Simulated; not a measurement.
# SiGeH4+ (quartet): correlated methods under varied settings

What do other methods and options give for SiGeH4+ (quartet) at this geometry, and how long do they take?

Method: the settings change from run to run; program: unnamed code, Gaussian basis.

24 further runs of the same task are left out: 8 that didn't finish, 16 set aside as unsound or not needed.

**1. The system**

The geometry is a PBE0/def2-TZVP stationary point (not a proven minimum) of the parent state, kept for this charge and spin. No spin-orbit coupling is included. The filled d shell of Ge may be among the frozen orbitals whatever the setting's name suggests; the logs give the count.

6 atoms, charge 1, spin multiplicity 4.

Atoms are counted from 1 here; the program's logs count them from 0.

Bond lengths: Si1–Ge2 2.366 Å, Si1–H3 1.488 Å, Si1–H4 1.484 Å, Si1–H5 1.488 Å, Ge2–H6 1.547 Å. Angles: Ge2–Si1–H3 111.3°, Ge2–Si1–H4 106.3°, Ge2–Si1–H5 111.3°, H3–Si1–H4 109.5°, H3–Si1–H5 108.9°, H4–Si1–H5 109.5°, Si1–Ge2–H6 123.7°.

Geometry (Å):

```
Si    0.0000   -0.0421    1.6567
Ge    0.0000    0.0347   -0.7080
H     1.2108   -0.7342    2.1756
H     0.0000    1.3682    2.1200
H    -1.2108   -0.7342    2.1756
H     0.0000   -1.2247   -1.6073
```

**2. MP2 on ROHF/STO-3G**

File in.yaml:

```yaml
crystal:
  periodic: [false, false, false]
  atoms:
    - {symbol: Si, position_ang: [0.000000, -0.042075, 1.656707]}
    - {symbol: Ge, position_ang: [0.000000, 0.034653, -0.708040]}
    - {symbol: H, position_ang: [1.210792, -0.734227, 2.175626]}
    - {symbol: H, position_ang: [0.000000, 1.368169, 2.119977]}
    - {symbol: H, position_ang: [-1.210792, -0.734227, 2.175626]}
    - {symbol: H, position_ang: [0.000000, -1.224668, -1.607285]}
basis:
  gaussian: {orbitals: STO-3G}
total_charge: 1
magnetization: {spin_polarized: false, initial_magnetization: 3}
correlation: {method: mp2, electrons: outside_noble_gas}
scf: {lower_state_search: off}
```

Command:

```
$ dft run in.yaml --threads 1 --pin off --events-out ev --progress --plain --max-ram 2393MiB
```

Standard output:

```text
Functional definition: HF
  name "HF"
  cite "Fock, Z. Phys. 61, 126 (1930) doi:10.1007/BF01340294"
  parent pbe
  exchange = exact_x
  correlation = 0
these checks for a lower state are left out or cut short: stability, starts, cluster_reference, orbital_swaps, neighbouring_geometries, increment
321 factors; integrals over basis functions are off by at most 3.4e-5 eV
mean field evaluation 1: about -63655.2443 eV, gradient 7.9e0 eV
mean field evaluation 2: about -63655.2546 eV, gradient 7.9e0 eV
mean field evaluation 4: about -63655.9454 eV, gradient 7.5e-1 eV
mean field evaluation 8: about -63655.9694 eV, gradient 9.7e-3 eV
mean field -63655.96942093 eV, -2339.3137286533 hartree, gradient 1.1e-6 eV, S^2 3.750000; 0 other end points of the search recorded, 0 dependent functions left out
19 core orbitals not correlated, not the lowest: weight in the atoms' cores, before any rotation towards them, 0.839 or more for the frozen orbitals, at most 0.254 for the correlated occupied ones
reference -63655.96942093 eV, -2339.3137286533 hartree; 7, 4 occupied and 5, 8 virtual orbitals, 321 factors
second order -1.53197532 eV of doubles, -0.01538087 eV of singles
Total energy: -63657.51677711 eV, -2339.3705929443 hartree
Checks for a lower state left out: stability, starts, cluster_reference, orbital_swaps, neighbouring_geometries, increment
```

It took 0.15 s on 1 thread of Arm Neoverse V2, shared host.

**3. CCSD(T)/STO-3G**

in.yaml, as its differences from that of step 2:

```diff
@@ -12,4 +12,5 @@
 total_charge: 1
-magnetization: {spin_polarized: false, initial_magnetization: 3}
-correlation: {method: mp2, electrons: outside_noble_gas}
+magnetization: {spin_polarized: true, initial_magnetization: 3}
+hamiltonian: {xc: {name: r2SCAN}}
+correlation: {method: ccsd_t, electrons: all, diis_vectors: 1}
 scf: {lower_state_search: off}
```

Same command.

Standard output:

```text
Functional definition: r2SCAN
  name "r2SCAN"
  cite "Furness, Kaplan, Ning, Perdew & Sun, J. Phys. Chem. Lett. 11, 8208 (2020) doi:10.1021/acs.jpclett.0c02405"
  cite "Furness, Kaplan, Ning, Perdew & Sun, J. Phys. Chem. Lett. 11, 9248 (2020) doi:10.1021/acs.jpclett.0c03077"
  parent r2scan
  parameter k0 = 0.174
  parameter k1 = 0.065
  parameter a1 = 4.9479
  exchange = r2scan_x(k0 = k0, k1 = k1, a1 = a1)
  correlation = r2scan_c
these checks for a lower state are left out or cut short: stability, starts, cluster_reference, orbital_swaps, neighbouring_geometries, increment
321 factors; integrals over basis functions are off by at most 3.4e-5 eV
mean field evaluation 1: about -63591.6211 eV, gradient 1.0e2 eV
mean field evaluation 2: about -63591.6003 eV, gradient 1.0e2 eV
mean field evaluation 4: about -63419.9540 eV, gradient 1.4e2 eV
mean field evaluation 8: about -63704.7594 eV, gradient 1.6e1 eV
mean field evaluation 16: about -63707.9838 eV, gradient 1.6e-1 eV
mean field -63707.98432142 eV, -2341.2252409893 hartree, gradient 9.8e-6 eV, S^2 3.752011; 0 other end points of the search recorded, 0 dependent functions left out
reference -63654.39573164 eV, -2339.2558966386 hartree; 26, 23 occupied and 5, 8 virtual orbitals, 321 factors
second order -2.21549541 eV of doubles, -0.86736734 eV of singles
cycle   1  -3.25534829 eV  change   -6.6e-1 eV  update   1.0e-1
cycle   2  -3.62470567 eV  change   -3.7e-1 eV  update   6.4e-2
cycle   3  -4.08562777 eV  change   -4.6e-1 eV  update   4.6e-2
cycle   4  -4.16083072 eV  change   -7.5e-2 eV  update   2.3e-2
cycle   5  -4.18936323 eV  change   -2.9e-2 eV  update   1.5e-2
cycle   6  -4.18241336 eV  change    6.9e-3 eV  update   6.0e-3
cycle   7  -4.17172890 eV  change    1.1e-2 eV  update   3.4e-3
cycle   8  -4.16594825 eV  change    5.8e-3 eV  update   2.1e-3
cycle   9  -4.16366735 eV  change    2.3e-3 eV  update   1.4e-3
cycle  10  -4.16219225 eV  change    1.5e-3 eV  update   1.0e-3
cycle  11  -4.16131809 eV  change    8.7e-4 eV  update   6.6e-4
cycle  12  -4.16101107 eV  change    3.1e-4 eV  update   4.2e-4
cycle  13  -4.16068163 eV  change    3.3e-4 eV  update   2.8e-4
cycle  14  -4.16056660 eV  change    1.2e-4 eV  update   1.8e-4
cycle  15  -4.16043161 eV  change    1.3e-4 eV  update   1.3e-4
cycle  16  -4.16036991 eV  change    6.2e-5 eV  update   9.1e-5
cycle  17  -4.16031134 eV  change    5.9e-5 eV  update   6.3e-5
cycle  18  -4.16029492 eV  change    1.6e-5 eV  update   4.3e-5
cycle  19  -4.16027990 eV  change    1.5e-5 eV  update   2.9e-5
cycle  20  -4.16028079 eV  change   -8.9e-7 eV  update   2.0e-5
perturbative correction -0.05332952 eV, -0.0019598236 hartree
WARN: these amplitudes may be one of several solutions (largest doubles amplitude 0.07, level shift 4.13 eV)
Total energy: -63658.60934194 eV, -2339.4107439613 hartree
Checks for a lower state left out: stability, starts, cluster_reference, orbital_swaps, neighbouring_geometries, increment
```

Wall time 3.7 s (1 thread of Arm Neoverse V2, shared host).

From the report: ⟨S²⟩ of the determinant 3.752 (pure quartet: 3.75); correlation -4.2136 eV; T1 0.049; largest double amplitude 0.07. The orbitals are Kohn-Sham ones, so correlation energy and T1 don't compare with those on Hartree-Fock orbitals. The report flags that the cluster equations may have other roots.

**4. CASSCF(3,8)/STO-3G**

in.yaml, as its differences from that of step 3:

```diff
@@ -12,5 +12,5 @@
 total_charge: 1
-magnetization: {spin_polarized: true, initial_magnetization: 3}
-hamiltonian: {xc: {name: r2SCAN}}
-correlation: {method: ccsd_t, electrons: all, diis_vectors: 1}
-scf: {lower_state_search: off}
+magnetization: {spin_polarized: false, initial_magnetization: 3}
+hamiltonian: {pseudopotentials: {relativity: scalar}}
+correlation: {active_space: {window: {electrons: 3, orbitals: 8}}}
+output: {forces: true}
```

The command is unchanged.

Standard output:

```text
Functional definition: HF
  name "HF"
  cite "Fock, Z. Phys. 61, 126 (1930) doi:10.1007/BF01340294"
  parent pbe
  exchange = exact_x
  correlation = 0
321 factors; integrals over basis functions are off by at most 3.4e-5 eV
mean field evaluation 1: about -64125.1295 eV, gradient 7.8e0 eV
mean field evaluation 2: about -64125.1371 eV, gradient 7.8e0 eV
mean field evaluation 4: about -64125.8140 eV, gradient 7.2e-1 eV
mean field evaluation 8: about -64125.8358 eV, gradient 9.7e-3 eV
mean field -64125.83576375 eV, -2356.5809982651 hartree, gradient 1.2e-6 eV, S^2 3.750000; 0 other end points of the search recorded, 0 dependent functions left out
reference -64125.83576375 eV, -2356.5809982651 hartree; 26, 23 occupied and 5, 8 virtual orbitals, 321 factors
state -64125.84767538 eV, -2356.5814360094 hartree
the calculation of the forces begins
Total energy: -64125.84767538 eV, -2356.5814360094 hartree
Relativity: scalar
Atom 0 at     0.000000    -0.042075     1.656707 Å, force     0.000000    -1.276413     5.205048 eV/Å
Atom 1 at     0.000000     0.034653    -0.708040 Å, force    -0.000000     0.287391    -3.307127 eV/Å
Atom 2 at     1.210792    -0.734227     2.175626 Å, force    -1.043354     0.609595    -1.132457 eV/Å
Atom 3 at     0.000000     1.368169     2.119977 Å, force     0.000000    -0.930002    -1.404622 eV/Å
Atom 4 at    -1.210792    -0.734227     2.175626 Å, force     1.043354     0.609595    -1.132457 eV/Å
Atom 5 at     0.000000    -1.224668    -1.607285 Å, force    -0.000000     0.699834     1.771614 eV/Å
Dipole moment:    -0.000000    -0.051035     0.247799 e Å
```

Wall time 0.57 s (1 thread of Arm Neoverse V2, shared host).

From the report: 56 determinants; active occupations 1.00, 1.00, 1.00, 0.00, 0.00, 0.00, 0.00, 0.00.

**5. HF/cc-pVDZ**

in.yaml, as its differences from that of step 4:

```diff
@@ -10,7 +10,7 @@
 basis:
-  gaussian: {orbitals: STO-3G}
+  gaussian: {orbitals: cc-pVDZ, point_charges: [{charge: -0.50, position_ang: [4.980, -0.842, 0.373]}]}
 total_charge: 1
 magnetization: {spin_polarized: false, initial_magnetization: 3}
-hamiltonian: {pseudopotentials: {relativity: scalar}}
-correlation: {active_space: {window: {electrons: 3, orbitals: 8}}}
-output: {forces: true}
+hamiltonian: {xc: hf}
+accuracy: high
+output: {orbitals: {seedname: orbitals}}
```

The command is unchanged.

Standard output:

```text
Functional definition: HF
  name "HF"
  cite "Fock, Z. Phys. 61, 126 (1930) doi:10.1007/BF01340294"
  parent pbe
  exchange = exact_x
  correlation = 0
1441 factors; integrals over basis functions are off by at most 4.8e-9 eV
mean field evaluation 1: about -64386.3703 eV, gradient 1.1e1 eV
mean field evaluation 2: about -64386.3848 eV, gradient 1.1e1 eV
mean field evaluation 4: about -64387.8825 eV, gradient 1.6e0 eV
mean field evaluation 8: about -64387.9332 eV, gradient 2.7e-1 eV
mean field evaluation 16: about -64331.9156 eV, gradient 7.5e1 eV
mean field -64387.93830347 eV, -2366.2130889406 hartree, gradient 8.7e-8 eV, S^2 3.750000; 0 other end points of the search recorded, 0 dependent functions left out
reference -64387.93830347 eV, -2366.2130889406 hartree; 26, 23 occupied and 39, 42 virtual orbitals, 1441 factors
Total energy: -64387.93830347 eV, -2366.2130889406 hartree
```

Run time: 2.3 s. Hardware: 1 thread of Arm Neoverse V2, shared host.

**6. CCSD(T)/cc-pVDZ**

in.yaml, as its differences from that of step 5:

```diff
@@ -10,7 +10,7 @@
 basis:
-  gaussian: {orbitals: cc-pVDZ, point_charges: [{charge: -0.50, position_ang: [4.980, -0.842, 0.373]}]}
+  gaussian: {orbitals: cc-pVDZ}
 total_charge: 1
 magnetization: {spin_polarized: false, initial_magnetization: 3}
-hamiltonian: {xc: hf}
-accuracy: high
-output: {orbitals: {seedname: orbitals}}
+hamiltonian: {xc: {name: B3LYP}}
+correlation: {method: ccsd_t, electrons: valence}
+scf: {lower_state_search: off}
```

Same command.

Standard output:

```text
Functional definition: B3LYP
  name "B3LYP"
  cite "Stephens, Devlin, Chabalowski & Frisch, J. Phys. Chem. 98, 11623 (1994) doi:10.1021/j100096a001"
  cite "Becke, Phys. Rev. A 38, 3098 (1988) doi:10.1103/PhysRevA.38.3098"
  cite "Lee, Yang & Parr, Phys. Rev. B 37, 785 (1988) doi:10.1103/PhysRevB.37.785"
  cite "Vosko, Wilk & Nusair, Can. J. Phys. 58, 1200 (1980) doi:10.1139/p80-159"
  parameter a0 = 0.2
  parameter ax = 0.72
  parameter ac = 0.81
  exchange = (1 - a0 - ax)*slater_x + ax*b88_x + a0*exact_x
  correlation = (1 - ac)*vwn_rpa_c + ac*lyp_c
these checks for a lower state are left out or cut short: stability, starts, cluster_reference, orbital_swaps, neighbouring_geometries, increment
682 factors; integrals over basis functions are off by at most 1.2e-3 eV
mean field evaluation 1: about -64447.5212 eV, gradient 1.3e1 eV
mean field evaluation 2: about -64447.5760 eV, gradient 1.3e1 eV
mean field evaluation 4: about -64448.6291 eV, gradient 6.0e0 eV
mean field evaluation 8: about -64448.8488 eV, gradient 1.2e0 eV
mean field evaluation 16: about -64448.8591 eV, gradient 6.1e-4 eV
mean field -64448.85907456 eV, -2368.4518859844 hartree, gradient 3.2e-6 eV, S^2 3.750000; 0 other end points of the search recorded, 0 dependent functions left out
14 core orbitals not correlated: weight in the atoms' cores, before any rotation towards them, 1.000 or more for the frozen orbitals, at most 0.000 for the correlated occupied ones
reference -64385.94199522 eV, -2366.1397259654 hartree; 12, 9 occupied and 39, 42 virtual orbitals, 682 factors
second order -4.96483241 eV of doubles, -0.49521112 eV of singles
cycle   1  -6.01196726 eV  change   -5.6e-1 eV  update   6.9e-2
cycle   2  -6.26302137 eV  change   -2.5e-1 eV  update   2.4e-2
cycle   3  -6.30354938 eV  change   -4.1e-2 eV  update   9.1e-3
cycle   4  -6.30636614 eV  change   -2.8e-3 eV  update   4.7e-3
cycle   5  -6.30696409 eV  change   -6.0e-4 eV  update   2.6e-3
cycle   6  -6.30688715 eV  change    7.7e-5 eV  update   1.8e-3
cycle   7  -6.30747370 eV  change   -5.9e-4 eV  update   9.6e-4
cycle   8  -6.30779605 eV  change   -3.2e-4 eV  update   4.6e-4
cycle   9  -6.30773157 eV  change    6.4e-5 eV  update   2.3e-4
cycle  10  -6.30770008 eV  change    3.1e-5 eV  update   9.0e-5
cycle  11  -6.30771300 eV  change   -1.3e-5 eV  update   3.9e-5
cycle  12  -6.30771038 eV  change    2.6e-6 eV  update   1.4e-5
perturbative correction -0.18566900 eV, -0.0068232100 hartree
Total energy: -64392.43537461 eV, -2366.3783532564 hartree
Checks for a lower state left out: stability, starts, cluster_reference, orbital_swaps, neighbouring_geometries, increment
```

It took 4.4 s on 1 thread of Arm Neoverse V2, shared host.

From the report: correlation -6.4934 eV; T1 0.022; largest double amplitude 0.06. The orbitals are Kohn-Sham ones, so correlation energy and T1 don't compare with those on Hartree-Fock orbitals.

[end of part 1 of 2]
